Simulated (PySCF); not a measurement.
# CH4BBr2−: a look at the electrons

Aim: take CH4BBr2− and localise its valence orbitals, analyse its density (charges, bond critical points, surface potential) and see where an electron leaves and enters.

Computed with PySCF 2.14.0. Level: levels as typed in each script, gas phase, geometry from GFN2-xTB.

1 further run of the same task is left out (it didn't finish).

### Step 1. The starting structure

8 atoms, charge -1, spin multiplicity 1.

Bond lengths: Br1–B2 2.042 Å, B2–C3 1.628 Å, B2–H5 1.204 Å, B2–H6 1.202 Å, C3–Br4 1.967 Å, C3–H7 1.094 Å, C3–H8 1.092 Å. Angles: Br1–B2–C3 103.9°, Br1–B2–H5 107.5°, Br1–B2–H6 107.5°, C3–B2–H5 112.1°, C3–B2–H6 112.1°, H5–B2–H6 113.0°, B2–C3–Br4 112.5°, B2–C3–H7 113.5°, B2–C3–H8 113.6°, Br4–C3–H7 104.0°, Br4–C3–H8 104.2°, H7–C3–H8 108.0°.

Coordinates:

```xyz
8

Br    2.3841    0.0535    0.0002
B     0.5190   -0.7774   -0.0012
C    -0.4809    0.5077   -0.0016
Br   -2.3779   -0.0129    0.0002
H     0.4141   -1.4333    1.0032
H     0.4153   -1.4325   -1.0038
H    -0.3786    1.1414    0.8847
H    -0.3775    1.1420   -0.8844
```

### Step 2. Localised orbitals (BLYP/def2-tzvp)

input.py

```python
import numpy as np
from pyscf import gto, scf, dft, lo
from pyscf.data.elements import chemcore

def solve(mol, dm0=None, hcore=None):
    mf = (dft.UKS if mol.spin else dft.RKS)(mol, xc='blyp')
    mf.grids.level = 3
    mf = mf.density_fit(auxbasis='def2-universal-jkfit')
    mf.conv_tol, mf.max_cycle = 1e-8, 80
    if hcore is not None:
        mf.get_hcore = lambda *args: hcore
    mf.kernel(dm0)
    if not mf.converged:
        mf = mf.newton().run(mf.mo_coeff, mf.mo_occ, max_cycle=30)
    assert mf.converged, 'SCF not converged'
    return mf

mol = gto.M(atom='''
Br     2.38406     0.05350     0.00023
B      0.51901    -0.77736    -0.00118
C     -0.48086     0.50771    -0.00159
Br    -2.37787    -0.01285     0.00022
H      0.41408    -1.43327     1.00319
H      0.41531    -1.43254    -1.00377
H     -0.37862     1.14139     0.88473
H     -0.37754     1.14204    -0.88440
''', basis='def2-tzvp', charge=-1, spin=0, verbose=4)
mf = solve(mol)
occ_all = mf.mo_coeff[:, mf.mo_occ > 0]
occ = occ_all[:, chemcore(mol):]
bo = lo.Boys(mol, occ)
loc = bo.kernel()
for _ in range(5):
    new, stable = bo.stability(return_status=True)
    if stable:
        break
    loc = bo.kernel(new)
fock, s = mf.get_fock(), mf.get_ovlp()
ortho = lo.orth_ao(mol, 'meta_lowdin')
labels = mol.ao_labels(fmt=None)
vir = loc[:, :0]
both = np.hstack([loc, vir])
p = (ortho.T @ s @ both) ** 2
pop = np.array([p[[l[0] == a for l in labels]].sum(0) for a in range(mol.natm)])
spd = np.array([[p[[l[0] == a and l[2][-1] == k for l in labels]].sum(0) for k in 'spd'] for a in range(mol.natm)])
eps = np.einsum('pi,pq,qi->i', both, fock, both)
for i in np.argsort(eps):
    top = np.argsort(-pop[:, i])[:3]
    print('%3d %s %9.4f Eh ' % (i + 1, 'occ' if i < loc.shape[1] else 'vir', eps[i]), '  '.join('%s%d %.3f' % (mol.atom_symbol(a), a + 1, pop[a, i]) for a in top))
np.savez('result.npz', c=both, nocc=loc.shape[1], pop=pop, spd=spd, eps=eps, e=mf.e_tot)
```

Launch:

```bash
OMP_NUM_THREADS=1 python input.py
```

Standard output:

```text
[ENV] PYSCF_TMPDIR <dir>
[ENV] PYSCF_MAX_MEMORY 1375
[INPUT] verbose = 4
[INPUT] num. atoms = 8
[INPUT] num. electrons = 86
[INPUT] charge = -1
[INPUT] spin (= nelec alpha-beta = 2S) = 0
[INPUT] symmetry False subgroup None
[INPUT] Mole.unit = angstrom
[INPUT] Symbol           X                Y                Z      unit          X                Y                Z       unit  Magmom
[INPUT]  1 Br     2.384060000000   0.053500000000   0.000230000000 AA    4.505220464531   0.101100347664   0.000434637009 Bohr   0.0
[INPUT]  2 B      0.519010000000  -0.777360000000  -0.001180000000 AA    0.980786755911  -1.468997500192  -0.002229876827 Bohr   0.0
[INPUT]  3 C     -0.480860000000   0.507710000000  -0.001590000000 AA   -0.908693704258   0.959432850703  -0.003004664538 Bohr   0.0
[INPUT]  4 Br    -2.377870000000  -0.012850000000   0.000220000000 AA   -4.493523059820  -0.024282980701   0.000415739747 Bohr   0.0
[INPUT]  5 H      0.414080000000  -1.433270000000   1.003190000000 AA    0.782497793660  -2.708487762555   1.895754350902 Bohr   0.0
[INPUT]  6 H      0.415310000000  -1.432540000000  -1.003770000000 AA    0.784822156793  -2.707108262484  -1.896850392055 Bohr   0.0
[INPUT]  7 H     -0.378620000000   1.141390000000   0.884730000000 AA   -0.715488105283   2.156914501317   1.671897394186 Bohr   0.0
[INPUT]  8 H     -0.377540000000   1.142040000000  -0.884400000000 AA   -0.713447201068   2.158142823298  -1.671273784565 Bohr   0.0

nuclear repulsion = 385.518407458685
number of shells = 70
number of NR pGTOs = 330
number of NR cGTOs = 182
basis = def2-tzvp
ecp = {}

******** <class 'pyscf.df.df_jk.DFRKS'> ********
method = DFRKS
initial guess = minao
damping factor = 0
level_shift factor = 0
DIIS = <class 'pyscf.scf.diis.CDIIS'>
diis_start_cycle = 1
diis_space = 8
diis_damp = 0
SCF conv_tol = 1e-08
SCF conv_tol_grad = None
SCF max_cycles = 80
direct_scf = False
XC library pyscf.dft.libxc version 7.0.0
    S. Lehtola, C. Steigemann, M. J.T. Oliveira, and M. A.L. Marques.,  SoftwareX 7, 1–5 (2018)
XC functionals = blyp
    A. D. Becke.,  Phys. Rev. A 38, 3098 (1988)
    C. Lee, W. Yang, and R. G. Parr.,  Phys. Rev. B 37, 785 (1988)
    B. Miehlich, A. Savin, H. Stoll, and H. Preuss.,  Chem. Phys. Lett. 157, 200 (1989)
radial grids:
    Treutler-Ahlrichs [JCP 102, 346 (1995); DOI:10.1063/1.469408] (M4) radial grids

becke partition: Becke, JCP 88, 2547 (1988); DOI:10.1063/1.454033
pruning grids: <function nwchem_prune at 0xf4cc3beeb600>
grids dens level: 3
symmetrized grids: False
atomic radii adjust function: <function treutler_atomic_radii_adjust at 0xf4cc3bf28540>
small_rho_cutoff = 0
Set gradient conv threshold to 0.0001
Initial guess from minao.
tot grids = 108248
init E= -5211.64565631418
  HOMO = -0.273096478432495  LUMO = -0.0764154582893255  gap/eV = 5.35196
cycle= 1 E= -5213.70311656442  delta_E= -2.06  |g|= 0.71  |ddm|= 2.27
  HOMO = 0.0505569697090194  LUMO = 0.184744820424413  gap/eV = 3.65144
cycle= 2 E= -5213.49886781154  delta_E= 0.204  |g|= 1.03  |ddm|= 2.95
  HOMO = -0.039537401476305  LUMO = 0.118326222188799  gap/eV = 4.29569
cycle= 3 E= -5213.78272279097  delta_E= -0.284  |g|= 0.292  |ddm|= 2.34
  HOMO = -0.0433752906896655  LUMO = 0.129526929288559  gap/eV = 4.70491
cycle= 4 E= -5213.80505211128  delta_E= -0.0223  |g|= 0.0521  |ddm|= 0.259
  HOMO = -0.0394653381446689  LUMO = 0.128194242548805  gap/eV = 4.56225
cycle= 5 E= -5213.80560042815  delta_E= -0.000548  |g|= 0.0298  |ddm|= 0.0711
  HOMO = -0.039937575127957  LUMO = 0.128969182069735  gap/eV = 4.59619
cycle= 6 E= -5213.80583756217  delta_E= -0.000237  |g|= 0.00472  |ddm|= 0.0248
  HOMO = -0.0403836704624408  LUMO = 0.128912541976476  gap/eV = 4.60678
cycle= 7 E= -5213.80584332495  delta_E= -5.76e-06  |g|= 0.000969  |ddm|= 0.00758
  HOMO = -0.0402871958816497  LUMO = 0.12887308530922  gap/eV = 4.60309
cycle= 8 E= -5213.80584346409  delta_E= -1.39e-07  |g|= 0.000333  |ddm|= 0.00139
  HOMO = -0.0403059264659437  LUMO = 0.128889511269534  gap/eV = 4.60404
cycle= 9 E= -5213.80584348631  delta_E= -2.22e-08  |g|= 5.99e-05  |ddm|= 0.000383
  HOMO = -0.0403071852007142  LUMO = 0.12888348146425  gap/eV = 4.60391
cycle= 10 E= -5213.80584348714  delta_E= -8.34e-10  |g|= 1.89e-05  |ddm|= 8.4e-05
  HOMO = -0.0403061668141098  LUMO = 0.128886294643355  gap/eV = 4.60396
Extra cycle  E= -5213.80584348707  delta_E= 6.55e-11  |g|= 2.52e-05  |ddm|= 4.57e-05
converged SCF energy = -5213.80584348707

******** <class 'pyscf.lo.boys.Boys'> ********
conv_tol = 1e-06
conv_tol_grad = None
max_cycle = 100
max_stepsize = 0.05
max_iters = 20
kf_interval = 5
kf_trust_region = 5
ah_start_tol = 1000000000.0
ah_start_cycle = 1
ah_level_shift = 0
ah_conv_tol = 1e-12
ah_lindep = 1e-14
ah_max_cycle = 40
ah_trust_region = 3
init_guess = atomic
algorithm = ciah
Set conv_tol_grad to 0.000316228
Init f(x)= 68.389076270404  |g|= 14.6091
macro= 1  f(x)= 61.173039177983  delta_f= -7.21604  |g|= 10.3885  3 KF 20 Hx
macro= 2  f(x)= 57.935491769759  delta_f= -3.23755  |g|= 10.4138  3 KF 20 Hx
macro= 3  f(x)= 55.046420297961  delta_f= -2.88907  |g|= 8.22159  3 KF 20 Hx
macro= 4  f(x)= 54.41909468272  delta_f= -0.627326  |g|= 0.475717  4 KF 21 Hx
macro= 5  f(x)= 54.046423678944  delta_f= -0.372671  |g|= 1.02312  3 KF 20 Hx
macro= 6  f(x)= 53.750915326188  delta_f= -0.295508  |g|= 0.536301  4 KF 21 Hx
macro= 7  f(x)= 53.299624537429  delta_f= -0.451291  |g|= 1.04513  4 KF 20 Hx
macro= 8  f(x)= 53.264789799254  delta_f= -0.0348347  |g|= 0.199829  3 KF 13 Hx
macro= 9  f(x)= 53.249426488273  delta_f= -0.0153633  |g|= 0.0555016  4 KF 25 Hx
macro= 10  f(x)= 53.248671123502  delta_f= -0.000755365  |g|= 0.0282092  4 KF 27 Hx
macro= 11  f(x)= 53.248349904776  delta_f= -0.000321219  |g|= 0.00820806  5 KF 29 Hx
macro= 12  f(x)= 53.248289770126  delta_f= -6.01347e-05  |g|= 0.00778976  5 KF 29 Hx
macro= 13  f(x)= 53.248237847375  delta_f= -5.19228e-05  |g|= 0.00166965  5 KF 32 Hx
macro= 14  f(x)= 53.248235726991  delta_f= -2.12038e-06  |g|= 0.000102992  3 KF 16 Hx
macro= 15  f(x)= 53.248235726989  delta_f= -1.42109e-12  |g|= 3.18546e-05  1 KF 1 Hx
macro X = 15  f(x)= 53.248235726989  |g|= 3.18546e-05  30 intor 54 KF 314 Hx
stability: lowest eigs of H = [0.00027335 0.00039216 0.00045146]
Boys wavefunction is stable in the internal stability analysis
  5 occ   -2.2989 Eh  Br4 1.000  C3 0.000  B2 0.000
  1 occ   -2.2958 Eh  Br4 0.998  C3 0.002  Br1 0.000
  4 occ   -2.2774 Eh  Br4 1.000  C3 0.000  H7 0.000
  2 occ   -2.2736 Eh  Br4 1.000  C3 0.000  H7 0.000
  9 occ   -2.2580 Eh  Br1 0.999  B2 0.001  C3 0.000
 10 occ   -2.2522 Eh  Br1 0.999  B2 0.001  C3 0.000
  6 occ   -2.2517 Eh  Br1 0.999  B2 0.001  C3 0.000
  3 occ   -2.2466 Eh  Br4 1.000  B2 0.000  C3 0.000
  8 occ   -2.2059 Eh  Br1 1.000  B2 0.000  H5 0.000
  7 occ   -2.1940 Eh  Br1 0.999  B2 0.000  C3 0.000
 11 occ   -0.3251 Eh  Br4 0.623  C3 0.370  B2 0.004
 13 occ   -0.2740 Eh  C3 0.550  H8 0.443  B2 0.003
 15 occ   -0.2732 Eh  C3 0.550  H7 0.443  B2 0.003
 12 occ   -0.2645 Eh  Br1 0.715  B2 0.274  C3 0.006
 20 occ   -0.2542 Eh  Br4 0.994  C3 0.004  H8 0.001
 21 occ   -0.2541 Eh  Br4 0.994  C3 0.004  H7 0.001
 16 occ   -0.2518 Eh  Br4 0.992  C3 0.003  B2 0.003
 19 occ   -0.2293 Eh  Br1 0.983  C3 0.007  B2 0.007
 22 occ   -0.2217 Eh  Br1 0.990  B2 0.007  H6 0.002
 23 occ   -0.2205 Eh  Br1 0.990  B2 0.007  H5 0.002
 17 occ   -0.2065 Eh  C3 0.617  B2 0.375  Br4 0.003
 14 occ   -0.1378 Eh  H6 0.516  B2 0.477  H7 0.003
 18 occ   -0.1374 Eh  H5 0.516  B2 0.476  H8 0.003
```

Run time: 33 s. Hardware: 1 thread of Arm Neoverse V2, shared host; peak memory 0.63 GiB.

### Step 3. What the saved matrices give

Foster–Boys orbitals, occupied:

- σ bond Br4–C3 (Br4 62 %, C3 37 %; −8.8 eV)
- σ bond C3–H8 (C3 55 %, H8 44 %; −7.5 eV)
- σ bond C3–H7 (C3 55 %, H7 44 %; −7.4 eV)
- σ bond Br1–B2 (Br1 72 %, B2 27 %; −7.2 eV)
- lone pair on Br4 (sp2.5-type) (Br4 99 %; −6.9 eV)
- lone pair on Br4 (sp2.5-type) (Br4 99 %; −6.9 eV)
- lone pair on Br4 (sp2.6-type) (Br4 99 %; −6.8 eV)
- lone pair on Br1 (sp2.6-type) (Br1 98 %; −6.2 eV)
- lone pair on Br1 (sp2.6-type) (Br1 99 %; −6.0 eV)
- lone pair on Br1 (sp2.6-type) (Br1 99 %; −6.0 eV)
- σ bond C3–B2 (C3 62 %, B2 38 %; −5.6 eV)
- σ bond H6–B2 (H6 52 %, B2 48 %; −3.8 eV)
- σ bond H5–B2 (H5 52 %, B2 48 %; −3.7 eV)

(Part 1 of 3 ends here.)
